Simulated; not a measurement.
# Ti2Rh (I4/mmm): equation of state

How stiff is Ti2Rh in PBEsol, and what volume does it want? The cell is scaled to several volumes.

Program: an electronic-structure code. These are calculated values, not measurements. Logs are shortened: lines on timing, memory, paths and dates and some standing lists are left out, and cuts for length are marked.

## Step 1: The crystal as given

The structure is tetragonal, space group I4/mmm (No. 139). Conventional cell: a = 3.052 Å, b = 3.052 Å, c = 9.816 Å, α = 90.00°, β = 90.00°, γ = 90.00°. Around Rh (site symmetry 4/mmm) lie 8 Ti at 2.68 Å and 4 Rh at 3.05 Å. Ti (site symmetry 4mm) is surrounded by 4 Rh at 2.68 Å and 8 Ti at 2.77 to 3.05 Å.

The cell comes from a database or a generator and needn't be the stable form of this composition.

## Step 2: Equation of state, PBEsol

Potentials or basis: all-electron LAPW, scalar-relativistic.

This step only gathers the single runs of the series.

Results:

```
Equilibrium volume                        : 14.87 Å³/atom
Bulk modulus at fixed shape and positions : 181 GPa
Pressure derivative of the bulk modulus   : 4.3
```

Energy against volume, from the lowest point:
| volume (Å³/atom) | energy (meV/atom) |
| --- | --- |
| 14.324 | 11.72 |
| 14.629 | 2.02 |
| 14.934 | 0.00 |
| 15.239 | 4.89 |
| 15.543 | 15.98 |
| 15.848 | 32.62 |
| 16.153 | 54.25 |

Caveat: the cell was scaled at fixed shape and fractional positions, which overstates the stiffness of a crystal with free parameters, most of all of layers and chains.

Cost: the PBEsol equation of state behind this (3 atoms in its input) took 4 min of wall time on 2 threads of Intel Xeon Platinum 8375C (Ice Lake). The host was shared, and the program was a development build.
